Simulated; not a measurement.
# C₂H₄BGa: single points with varied inputs

Aim: run C₂H₄BGa under a spread of inputs, and see what each costs and gives.

Program: an electronic-structure code, Gaussian basis. Level of theory: the settings change from run to run. These are calculated values, not measurements.

**1. The relaxed structure**

The structure was relaxed beforehand with PBE0-D4 in a triple-zeta def2 set.

8 atoms, charge 0, spin multiplicity 1.

Atoms are counted from 1 here; the program's logs count them from 0.

Bond lengths: C1–C2 1.319 Å, C1–H5 1.089 Å, C1–H6 1.094 Å, C2–B3 1.427 Å, C2–Ga4 2.232 Å, B3–Ga4 2.432 Å, B3–H7 1.194 Å, B3–H8 1.229 Å. Angles: C2–C1–H5 122.3°, C2–C1–H6 122.8°, H5–C1–H6 114.9°, C1–C2–B3 175.7°, C1–C2–Ga4 96.4°, B3–C2–Ga4 80.0°, C2–B3–Ga4 64.7°, C2–B3–H7 125.9°, C2–B3–H8 116.5°, Ga4–B3–H7 138.2°, Ga4–B3–H8 66.1°, H7–B3–H8 117.4°, C2–Ga4–B3 35.3°.

Coordinates:

```xyz
8

C    -0.6714    0.8643   -0.9230
C     0.1936    0.1010   -0.2833
B     1.0463   -0.7791    0.4475
Ga   -1.0981   -0.3023    1.4916
H    -0.8882    0.7369   -1.9828
H    -1.2083    1.6860   -0.4393
H     2.2051   -0.6028    0.6748
H     0.5132   -1.7611    0.9588
```

**2. wB97X/aug-cc-pVDZ**

This run has atoms shaken by 0.03 Å.

Input file in.yaml:

```yaml
crystal:
  periodic: [false, false, false]
  atoms:
    - {symbol: C, position_ang: [-0.653151, 0.837181, -0.913323]}
    - {symbol: C, position_ang: [0.194140, 0.083895, -0.320530]}
    - {symbol: B, position_ang: [1.023280, -0.793695, 0.459919]}
    - {symbol: Ga, position_ang: [-1.070130, -0.263956, 1.488476]}
    - {symbol: H, position_ang: [-0.904801, 0.712065, -1.973600]}
    - {symbol: H, position_ang: [-1.196205, 1.659928, -0.500039]}
    - {symbol: H, position_ang: [2.266227, -0.601234, 0.683161]}
    - {symbol: H, position_ang: [0.551013, -1.764330, 0.945572]}
basis:
  gaussian: {orbitals: aug-cc-pVDZ}
hamiltonian: {xc: {name: wB97X}}
output: {forces: true}
```

Run with:

```bash
dft run in.yaml --threads 2 --pin off --events-out ev --progress --plain --max-ram 4352MiB
```

Standard output, shortened:

```text
Functional definition: wB97X
  name "wB97X"
  cite "Chai & Head-Gordon, J. Chem. Phys. 128, 084106 (2008) doi:10.1063/1.2834918"
  cite "Becke, J. Chem. Phys. 107, 8554 (1997) doi:10.1063/1.475007"
[...]
  # The coefficients of nought are those of the uniform gas.
[...]
      + exact_x_lr(omega)
[...]
      + integral(e_c_pw_opposite_spin*poly(b97_u_opposite, 1, cos1, cos2, cos3, cos4))
1452 factors; integrals over basis functions are off by at most 6.0e-4 eV
632 factors; integrals over basis functions are off by at most 7.3e-6 eV
[...]
mean field -55191.36614964 eV, -2028.2452959476 hartree, gradient 5.0e-5 eV, S^2 0.000000; 0 other end points of the search recorded, 0 dependent functions left out
[...]
reference -55191.36608402 eV, -2028.2452935363 hartree; 26, 26 occupied and 115, 115 virtual orbitals, 1452 factors
Total energy: -55191.36608402 eV, -2028.2452935363 hartree
Atom 0 at    -0.653151     0.837181    -0.913323 Å, force    -1.811794     1.128911    -2.577982 eV/Å
Atom 1 at     0.194140     0.083895    -0.320530 Å, force     2.092617    -1.901125     1.830826 eV/Å
Atom 2 at     1.023280    -0.793695     0.459919 Å, force     2.116648     0.925876    -0.339456 eV/Å
Atom 3 at    -1.070130    -0.263956     1.488476 Å, force    -0.099022     0.038176     0.157501 eV/Å
Atom 4 at    -0.904801     0.712065    -1.973600 Å, force     0.143747    -0.089484    -0.087686 eV/Å
Atom 5 at    -1.196205     1.659928    -0.500039 Å, force    -0.468588     0.835979     0.842309 eV/Å
Atom 6 at     2.266227    -0.601234     0.683161 Å, force    -1.440804    -0.133107    -0.244074 eV/Å
Atom 7 at     0.551013    -1.764330     0.945572 Å, force    -0.532804    -0.805227     0.418562 eV/Å
Dipole moment:    -0.413868     0.162107     0.107076 e Å
```

It took 11 s on 2 threads of Arm Neoverse V2, shared host; peak memory 0.51 GiB.

Largest force 3.368 eV/Å, dipole 2.20 D.

**3. PBE/pcseg-2**

Options: unrestricted orbitals, high accuracy.

Input file in.yaml:

```yaml
crystal:
  periodic: [false, false, false]
  atoms:
    - {symbol: C, position_ang: [-0.671425, 0.864327, -0.923013]}
    - {symbol: C, position_ang: [0.193592, 0.100969, -0.283285]}
    - {symbol: B, position_ang: [1.046313, -0.779142, 0.447483]}
    - {symbol: Ga, position_ang: [-1.098120, -0.302346, 1.491554]}
    - {symbol: H, position_ang: [-0.888183, 0.736907, -1.982846]}
    - {symbol: H, position_ang: [-1.208316, 1.686020, -0.439334]}
    - {symbol: H, position_ang: [2.205073, -0.602845, 0.674767]}
    - {symbol: H, position_ang: [0.513167, -1.761089, 0.958773]}
basis:
  gaussian: {orbitals: pcseg-2}
magnetization: {spin_polarized: true, initial_magnetization: 0}
hamiltonian: {xc: {name: PBE}}
accuracy: high
output: {forces: true}
```

Launched as before.

Standard output, shortened:

```text
Functional definition: PBE
  name "PBE"
  cite "Perdew, Burke & Ernzerhof, Phys. Rev. Lett. 77, 3865 (1996) doi:10.1103/PhysRevLett.77.3865"
  parent pbe
[...]
3321 factors; integrals over basis functions are off by at most 4.2e-9 eV
[...]
mean field -55182.37357648 eV, -2027.9148249794 hartree, gradient 7.0e-8 eV, S^2 0.000000; 0 other end points of the search recorded, 0 dependent functions left out
[...]
reference -55182.37358064 eV, -2027.9148251324 hartree; 26, 26 occupied and 163, 163 virtual orbitals, 3321 factors
Total energy: -55182.37358064 eV, -2027.9148251324 hartree
Atom 0 at    -0.671425     0.864327    -0.923013 Å, force    -0.156232     0.189150    -0.138389 eV/Å
Atom 1 at     0.193592     0.100969    -0.283285 Å, force     0.293660    -0.171507     0.022791 eV/Å
Atom 2 at     1.046313    -0.779142     0.447483 Å, force     0.023124    -0.039713     0.046869 eV/Å
Atom 3 at    -1.098120    -0.302346     1.491554 Å, force    -0.102368    -0.044623     0.130503 eV/Å
Atom 4 at    -0.888183     0.736907    -1.982846 Å, force    -0.076621    -0.023118    -0.216825 eV/Å
Atom 5 at    -1.208316     1.686020    -0.439334 Å, force    -0.113301     0.189549     0.071132 eV/Å
Atom 6 at     2.205073    -0.602845     0.674767 Å, force     0.139597     0.001288     0.032086 eV/Å
Atom 7 at     0.513167    -1.761089     0.958773 Å, force    -0.007858    -0.101027     0.051832 eV/Å
Dipole moment:    -0.358810     0.147499     0.079117 e Å
```

Wall time 22 s (2 threads of Arm Neoverse V2, shared host); peak memory 0.89 GiB.

Largest force 0.341 eV/Å, dipole 1.90 D, ⟨S²⟩ 0.000.

**4. rPW86-PBE/cc-pVTZ**

This run has D4 dispersion.

in.yaml, as its differences from that of step 3:

```diff
@@ -12,6 +12,3 @@
 basis:
-  gaussian: {orbitals: pcseg-2}
-magnetization: {spin_polarized: true, initial_magnetization: 0}
-hamiltonian: {xc: {name: PBE}}
-accuracy: high
-output: {forces: true}
+  gaussian: {orbitals: cc-pVTZ}
+hamiltonian: {xc: {name: rPW86-PBE}, dispersion: d4}
```

Same command.

Standard output:

```text
Functional definition: rPW86-PBE
  name "rPW86-PBE"
  cite "Murray, Lee & Langreth, J. Chem. Theory Comput. 5, 2754 (2009) doi:10.1021/ct900365q"
  cite "Perdew, Burke & Ernzerhof, Phys. Rev. Lett. 77, 3865 (1996) doi:10.1103/PhysRevLett.77.3865"
  parent pbe
  exchange = rpw86_x
  correlation = pbe_c
1143 factors; their error is unknown
mean field evaluation 1: about -55208.3295 eV, gradient 7.4e1 eV
mean field evaluation 2: about -55046.5448 eV, gradient 1.9e2 eV
mean field evaluation 4: about -55220.7502 eV, gradient 2.5e1 eV
mean field evaluation 8: about -55222.7659 eV, gradient 6.0e-1 eV
mean field evaluation 16: about -55222.7443 eV, gradient 2.1e-4 eV
mean field -55222.74434290 eV, -2029.3984232809 hartree, gradient 2.8e-5 eV, S^2 0.000000; 0 other end points of the search recorded, 0 dependent functions left out
reference -55222.74444926 eV, -2029.3984271898 hartree; 26, 26 occupied and 163, 163 virtual orbitals, 1143 factors
Total energy: -55222.94331519 eV, -2029.4057353779 hartree
```

Wall time 6 s (2 threads of Arm Neoverse V2, shared host); peak memory 0.25 GiB.

**5. PBE0-DH/cc-pVDZ**

This run has multiplicity 3, density fitting with def2-universal-jkfit.

in.yaml, as its differences from that of step 4:

```diff
@@ -12,3 +12,4 @@
 basis:
-  gaussian: {orbitals: cc-pVTZ}
-hamiltonian: {xc: {name: rPW86-PBE}, dispersion: d4}
+  gaussian: {orbitals: cc-pVDZ, fitting: {mean_field: def2-universal-jkfit}}
+magnetization: {spin_polarized: true, initial_magnetization: 2}
+hamiltonian: {xc: {name: PBE0-DH}}
```

The command is unchanged.

Standard output, shortened:

```text
Functional definition: PBE0-DH
  name "PBE0-DH"
  cite "Brémond & Adamo, J. Chem. Phys. 135, 024106 (2011) doi:10.1063/1.3604569"
  cite "Perdew, Burke & Ernzerhof, Phys. Rev. Lett. 77, 3865 (1996) doi:10.1103/PhysRevLett.77.3865"
[...]
563 factors; integrals over basis functions are off by at most 2.6e-1 eV
[...]
mean field -55172.22101658 eV, -2027.5417252848 hartree, gradient 6.3e-6 eV, S^2 2.023309; 6 other end points of the search recorded, 0 dependent functions left out
12 core orbitals not correlated: weight in the atoms' cores, before any rotation towards them, 1.000 or more for the frozen orbitals, at most 0.000 for the correlated occupied ones
reference -55172.22103623 eV, -2027.5417260068 hartree; 15, 13 occupied and 62, 64 virtual orbitals, 563 factors
second order -14.17544517 eV of doubles, -0.00000000 eV of singles
Total energy: -55173.99296687 eV, -2027.6068432570 hartree
```

It took 13 s on 2 threads of Arm Neoverse V2, shared host; peak memory 0.28 GiB.

⟨S²⟩ 2.023.

**6. wB97X-V/aug-cc-pVDZ**

Options: density fitting with cc-pVTZ-jkfit, high accuracy.

in.yaml, as its differences from that of step 5:

```diff
@@ -12,4 +12,5 @@
 basis:
-  gaussian: {orbitals: cc-pVDZ, fitting: {mean_field: def2-universal-jkfit}}
-magnetization: {spin_polarized: true, initial_magnetization: 2}
-hamiltonian: {xc: {name: PBE0-DH}}
+  gaussian: {orbitals: aug-cc-pVDZ, fitting: {mean_field: cc-pVTZ-jkfit}}
+hamiltonian: {xc: {name: wB97X-V}}
+accuracy: high
+output: {forces: true}
```

Launched as before.

Standard output, shortened:

```text
Functional definition: wB97X-V
  name "wB97X-V"
  cite "Mardirossian & Head-Gordon, Phys. Chem. Chem. Phys. 16, 9904 (2014) doi:10.1039/C3CP54374A"
  cite "Becke, J. Chem. Phys. 107, 8554 (1997) doi:10.1063/1.475007"
  cite "Vydrov & Van Voorhis, J. Chem. Phys. 133, 244103 (2010) doi:10.1063/1.3521275"
[...]
      + integral(e_c_pw_opposite_spin*poly(b97_u_opposite, cos0, cos1)) + vv10(b, c)
564 factors; integrals over basis functions are off by at most 3.4e-1 eV
564 factors; integrals over basis functions are off by at most 2.0e-2 eV
[...]
mean field -55185.44182763 eV, -2028.0275811296 hartree, gradient 4.3e-8 eV, S^2 0.000000; 0 other end points of the search recorded, 0 dependent functions left out
[...]
reference -55185.44182710 eV, -2028.0275811100 hartree; 26, 26 occupied and 115, 115 virtual orbitals, 564 factors
Total energy: -55185.44182710 eV, -2028.0275811100 hartree
Atom 0 at    -0.671425     0.864327    -0.923013 Å, force    -0.378097     0.297341    -0.293610 eV/Å
Atom 1 at     0.193592     0.100969    -0.283285 Å, force     0.236062    -0.142800     0.140000 eV/Å
Atom 2 at     1.046313    -0.779142     0.447483 Å, force     0.214853    -0.260386     0.136185 eV/Å
Atom 3 at    -1.098120    -0.302346     1.491554 Å, force    -0.032732     0.028424     0.052437 eV/Å
Atom 4 at    -0.888183     0.736907    -1.982846 Å, force    -0.018111    -0.016579    -0.245027 eV/Å
Atom 5 at    -1.208316     1.686020    -0.439334 Å, force    -0.131690     0.171316     0.125654 eV/Å
Atom 6 at     2.205073    -0.602845     0.674767 Å, force     0.187812     0.054003     0.033582 eV/Å
Atom 7 at     0.513167    -1.761089     0.958773 Å, force    -0.078097    -0.131321     0.050779 eV/Å
Dipole moment:    -0.368909     0.146336     0.099617 e Å
```

Run time: 50 s. Hardware: 2 threads of Arm Neoverse V2, shared host; peak memory 0.52 GiB.

Largest force 0.564 eV/Å, dipole 1.97 D.

**7. PBE-QIDH/def2-SVP**

in.yaml, as its differences from that of step 6:

```diff
@@ -12,5 +12,4 @@
 basis:
-  gaussian: {orbitals: aug-cc-pVDZ, fitting: {mean_field: cc-pVTZ-jkfit}}
-hamiltonian: {xc: {name: wB97X-V}}
-accuracy: high
+  gaussian: {orbitals: def2-SVP}
+hamiltonian: {xc: {name: PBE-QIDH}}
 output: {forces: true}
```

Same command.

Standard output, shortened:

```text
Functional definition: PBE-QIDH
  name "PBE-QIDH"
  cite "Brémond, Sancho-García, Pérez-Jiménez & Adamo, J. Chem. Phys. 141, 031101 (2014) doi:10.1063/1.4890314"
  cite "Perdew, Burke & Ernzerhof, Phys. Rev. Lett. 77, 3865 (1996) doi:10.1103/PhysRevLett.77.3865"
[...]
958 factors; integrals over basis functions are off by at most 1.5e-3 eV
[...]
mean field -55155.99574601 eV, -2026.9454575892 hartree, gradient 2.2e-6 eV, S^2 0.000000; 0 other end points of the search recorded, 0 dependent functions left out
12 core orbitals not correlated: weight in the atoms' cores, before any rotation towards them, 1.000 or more for the frozen orbitals, at most 0.000 for the correlated occupied ones
reference -55155.99575711 eV, -2026.9454579971 hartree; 14, 14 occupied and 68, 68 virtual orbitals, 958 factors
second order -17.24559393 eV of doubles, -0.00000000 eV of singles
[...]
Total energy: -55161.74428842 eV, -2027.1567126262 hartree
Atom 0 at    -0.671425     0.864327    -0.923013 Å, force    -0.247747     0.191817    -0.164827 eV/Å
Atom 1 at     0.193592     0.100969    -0.283285 Å, force     0.030030    -0.042590     0.152430 eV/Å
Atom 2 at     1.046313    -0.779142     0.447483 Å, force     0.077004    -0.236557     0.127872 eV/Å
Atom 3 at    -1.098120    -0.302346     1.491554 Å, force     0.159238    -0.004342    -0.130808 eV/Å
Atom 4 at    -0.888183     0.736907    -1.982846 Å, force    -0.018918    -0.011789    -0.179279 eV/Å
Atom 5 at    -1.208316     1.686020    -0.439334 Å, force    -0.089163     0.108450     0.085163 eV/Å
Atom 6 at     2.205073    -0.602845     0.674767 Å, force     0.178354     0.040345     0.043688 eV/Å
Atom 7 at     0.513167    -1.761089     0.958773 Å, force    -0.088799    -0.045333     0.065761 eV/Å
Dipole moment:    -0.359133     0.168935     0.073168 e Å
```

Run time: 5.5 s. Hardware: 2 threads of Arm Neoverse V2, shared host.

Largest force 0.354 eV/Å, dipole 1.94 D.

**8. r2SCAN/cc-pVDZ**

Set apart from the defaults: unrestricted orbitals.

in.yaml, as its differences from that of step 7:

```diff
@@ -12,4 +12,4 @@
 basis:
-  gaussian: {orbitals: def2-SVP}
-hamiltonian: {xc: {name: PBE-QIDH}}
-output: {forces: true}
+  gaussian: {orbitals: cc-pVDZ}
+magnetization: {spin_polarized: true, initial_magnetization: 0}
+hamiltonian: {xc: {name: r2SCAN}}
```

Same command.

Standard output:

```text
Functional definition: r2SCAN
  name "r2SCAN"
  cite "Furness, Kaplan, Ning, Perdew & Sun, J. Phys. Chem. Lett. 11, 8208 (2020) doi:10.1021/acs.jpclett.0c02405"
  cite "Furness, Kaplan, Ning, Perdew & Sun, J. Phys. Chem. Lett. 11, 9248 (2020) doi:10.1021/acs.jpclett.0c03077"
  parent r2scan
  parameter k0 = 0.174
  parameter k1 = 0.065
  parameter a1 = 4.9479
  exchange = r2scan_x(k0 = k0, k1 = k1, a1 = a1)
  correlation = r2scan_c
1124 factors; their error is unknown
mean field evaluation 1: about -55181.1010 eV, gradient 3.5e1 eV
mean field evaluation 2: about -55127.4109 eV, gradient 8.6e1 eV
mean field evaluation 4: about -55188.6854 eV, gradient 6.1e0 eV
mean field evaluation 8: about -55188.9093 eV, gradient 1.5e-1 eV
mean field evaluation 16: about -55188.9095 eV, gradient 8.7e-5 eV
mean field -55188.90946988 eV, -2028.1550146316 hartree, gradient 8.7e-5 eV, S^2 0.000000; 0 other end points of the search recorded, 0 dependent functions left out
reference -55188.90948255 eV, -2028.1550150975 hartree; 26, 26 occupied and 63, 63 virtual orbitals, 1124 factors
Total energy: -55188.90948255 eV, -2028.1550150975 hartree
```

Run time: 5.5 s. Hardware: 2 threads of Arm Neoverse V2, shared host.

⟨S²⟩ 0.000.

**9. B3LYP/def2-SVPD**

Options: unrestricted orbitals, D3(BJ) with three-body dispersion.

in.yaml, as its differences from that of step 8:

```diff
@@ -12,4 +12,5 @@
 basis:
-  gaussian: {orbitals: cc-pVDZ}
+  gaussian: {orbitals: def2-SVPD}
 magnetization: {spin_polarized: true, initial_magnetization: 0}
-hamiltonian: {xc: {name: r2SCAN}}
+hamiltonian: {xc: {name: B3LYP}, dispersion: d3bjatm}
+output: {forces: true}
```

Same command.

Standard output, shortened:

```text
Functional definition: B3LYP
  name "B3LYP"
  cite "Stephens, Devlin, Chabalowski & Frisch, J. Phys. Chem. 98, 11623 (1994) doi:10.1021/j100096a001"
  cite "Becke, Phys. Rev. A 38, 3098 (1988) doi:10.1103/PhysRevA.38.3098"
  cite "Lee, Yang & Parr, Phys. Rev. B 37, 785 (1988) doi:10.1103/PhysRevB.37.785"
  cite "Vosko, Wilk & Nusair, Can. J. Phys. 58, 1200 (1980) doi:10.1139/p80-159"
[...]
1281 factors; integrals over basis functions are off by at most 9.8e-4 eV
[...]
mean field -55184.91045417 eV, -2028.0080535151 hartree, gradient 5.0e-5 eV, S^2 0.000000; 0 other end points of the search recorded, 0 dependent functions left out
[...]
reference -55184.91071091 eV, -2028.0080629499 hartree; 26, 26 occupied and 104, 104 virtual orbitals, 1281 factors
Total energy: -55185.22838482 eV, -2028.0197372507 hartree
Atom 0 at    -0.671425     0.864327    -0.923013 Å, force    -0.170776     0.224431    -0.224120 eV/Å
Atom 1 at     0.193592     0.100969    -0.283285 Å, force     0.279649    -0.150398     0.063662 eV/Å
Atom 2 at     1.046313    -0.779142     0.447483 Å, force     0.157471    -0.170662    -0.038295 eV/Å
Atom 3 at    -1.098120    -0.302346     1.491554 Å, force    -0.256898    -0.019277     0.285341 eV/Å
Atom 4 at    -0.888183     0.736907    -1.982846 Å, force    -0.060719    -0.012248    -0.272518 eV/Å
Atom 5 at    -1.208316     1.686020    -0.439334 Å, force    -0.136838     0.194165     0.091121 eV/Å
Atom 6 at     2.205073    -0.602845     0.674767 Å, force     0.175412     0.015870     0.051273 eV/Å
Atom 7 at     0.513167    -1.761089     0.958773 Å, force     0.012700    -0.081882     0.043536 eV/Å
Dipole moment:    -0.371742     0.147107     0.098095 e Å
```

Wall time 6 s (2 threads of Arm Neoverse V2, shared host); peak memory 0.39 GiB.

Largest force 0.384 eV/Å, dipole 1.98 D, ⟨S²⟩ 0.000.

**10. revPBE0/cc-pVDZ**

Set apart from the defaults: charge +1, multiplicity 2, restricted open-shell orbitals, the search for lower states set to off.

in.yaml, as its differences from that of step 9:

```diff
@@ -12,5 +12,7 @@
 basis:
-  gaussian: {orbitals: def2-SVPD}
-magnetization: {spin_polarized: true, initial_magnetization: 0}
-hamiltonian: {xc: {name: B3LYP}, dispersion: d3bjatm}
+  gaussian: {orbitals: cc-pVDZ}
+total_charge: 1
+magnetization: {spin_polarized: false, initial_magnetization: 1}
+hamiltonian: {xc: {name: revPBE0}}
+scf: {lower_state_search: off}
 output: {forces: true}
```

Launched as before.

Standard output, shortened:

```text
Functional definition: revPBE0
  name "revPBE0"
  cite "Zhang & Yang, Phys. Rev. Lett. 80, 890 (1998) doi:10.1103/PhysRevLett.80.890"
  cite "Adamo & Barone, J. Chem. Phys. 110, 6158 (1999) doi:10.1063/1.478522"
  cite "Perdew, Burke & Ernzerhof, Phys. Rev. Lett. 77, 3865 (1996) doi:10.1103/PhysRevLett.77.3865"
[...]
891 factors; integrals over basis functions are off by at most 1.0e-3 eV
[...]
mean field -55178.09292515 eV, -2027.7575139446 hartree, gradient 6.2e-6 eV, S^2 0.750000; 0 other end points of the search recorded, 0 dependent functions left out
[...]
reference -55178.09295910 eV, -2027.7575151921 hartree; 26, 25 occupied and 63, 64 virtual orbitals, 891 factors
Total energy: -55178.09295910 eV, -2027.7575151921 hartree
Atom 0 at    -0.671425     0.864327    -0.923013 Å, force     0.226864    -0.059545     0.094683 eV/Å
Atom 1 at     0.193592     0.100969    -0.283285 Å, force    -1.676609     1.896542    -1.685254 eV/Å
Atom 2 at     1.046313    -0.779142     0.447483 Å, force     1.744327    -1.696357     1.239202 eV/Å
Atom 3 at    -1.098120    -0.302346     1.491554 Å, force    -0.406829    -0.197908     0.735572 eV/Å
Atom 4 at    -0.888183     0.736907    -1.982846 Å, force     0.064599    -0.075761    -0.432689 eV/Å
Atom 5 at    -1.208316     1.686020    -0.439334 Å, force    -0.047660     0.188410     0.049304 eV/Å
Atom 6 at     2.205073    -0.602845     0.674767 Å, force     0.103969     0.029433    -0.017334 eV/Å
Atom 7 at     0.513167    -1.761089     0.958773 Å, force    -0.008661    -0.084814     0.016515 eV/Å
Dipole moment:    -0.182140     0.103061    -0.177799 e Å
Checks for a lower state left out: stability, starts, cluster_reference, orbital_swaps, neighbouring_geometries, increment
```

Wall time 2.7 s (2 threads of Arm Neoverse V2, shared host).

Largest force 3.041 eV/Å.

**11. All runs side by side**

| level | charge | multiplicity | geometry | functions | energy (eV) | time |
| --- | --- | --- | --- | --- | --- | --- |
| wB97X/aug-cc-pVDZ | 0 | 1 | shaken | 141 | -55191.366 | 11 s |
| PBE/pcseg-2 | 0 | 1 | relaxed | 189 | -55182.374 | 22 s |
| rPW86-PBE/cc-pVTZ | 0 | 1 | relaxed | 189 | -55222.943 | 6 s |
| PBE0-DH/cc-pVDZ | 0 | 3 | relaxed | 89 | -55173.993 | 13 s |
| wB97X-V/aug-cc-pVDZ | 0 | 1 | relaxed | 141 | -55185.442 | 50 s |
| PBE-QIDH/def2-SVP | 0 | 1 | relaxed | 94 | -55161.744 | 5.5 s |
| r2SCAN/cc-pVDZ | 0 | 1 | relaxed | 89 | -55188.909 | 5.5 s |
| B3LYP/def2-SVPD | 0 | 1 | relaxed | 130 | -55185.228 | 6 s |
| revPBE0/cc-pVDZ | 1 | 2 | relaxed | 89 | -55178.093 | 2.7 s |

**12. Outcome**

| quantity | value |
| --- | --- |
| runs | 9 |
| quickest | revPBE0/cc-pVDZ, 2.7 s |
| slowest | wB97X-V/aug-cc-pVDZ, 50 s |
| spread of total energies, same state and geometry | 61.2 eV |
| dipole, same state and geometry | 1.90 to 1.98 D |

Run time spans a factor of 18, from revPBE0/cc-pVDZ to wB97X-V/aug-cc-pVDZ. The jobs differ in tasks and options as well as level. Total energies at one charge and spin differ by 61 eV between levels, so only differences within one level mean anything. At the PBE0-D4/def2-TZVP geometry and in the same state, runs without warnings or point charges leave forces up to 0.56 eV/Å (wB97X-V/aug-cc-pVDZ), against 3.4 eV/Å where the atoms were moved. At that geometry and state the dipole changes by 4 % between the lowest and highest value.
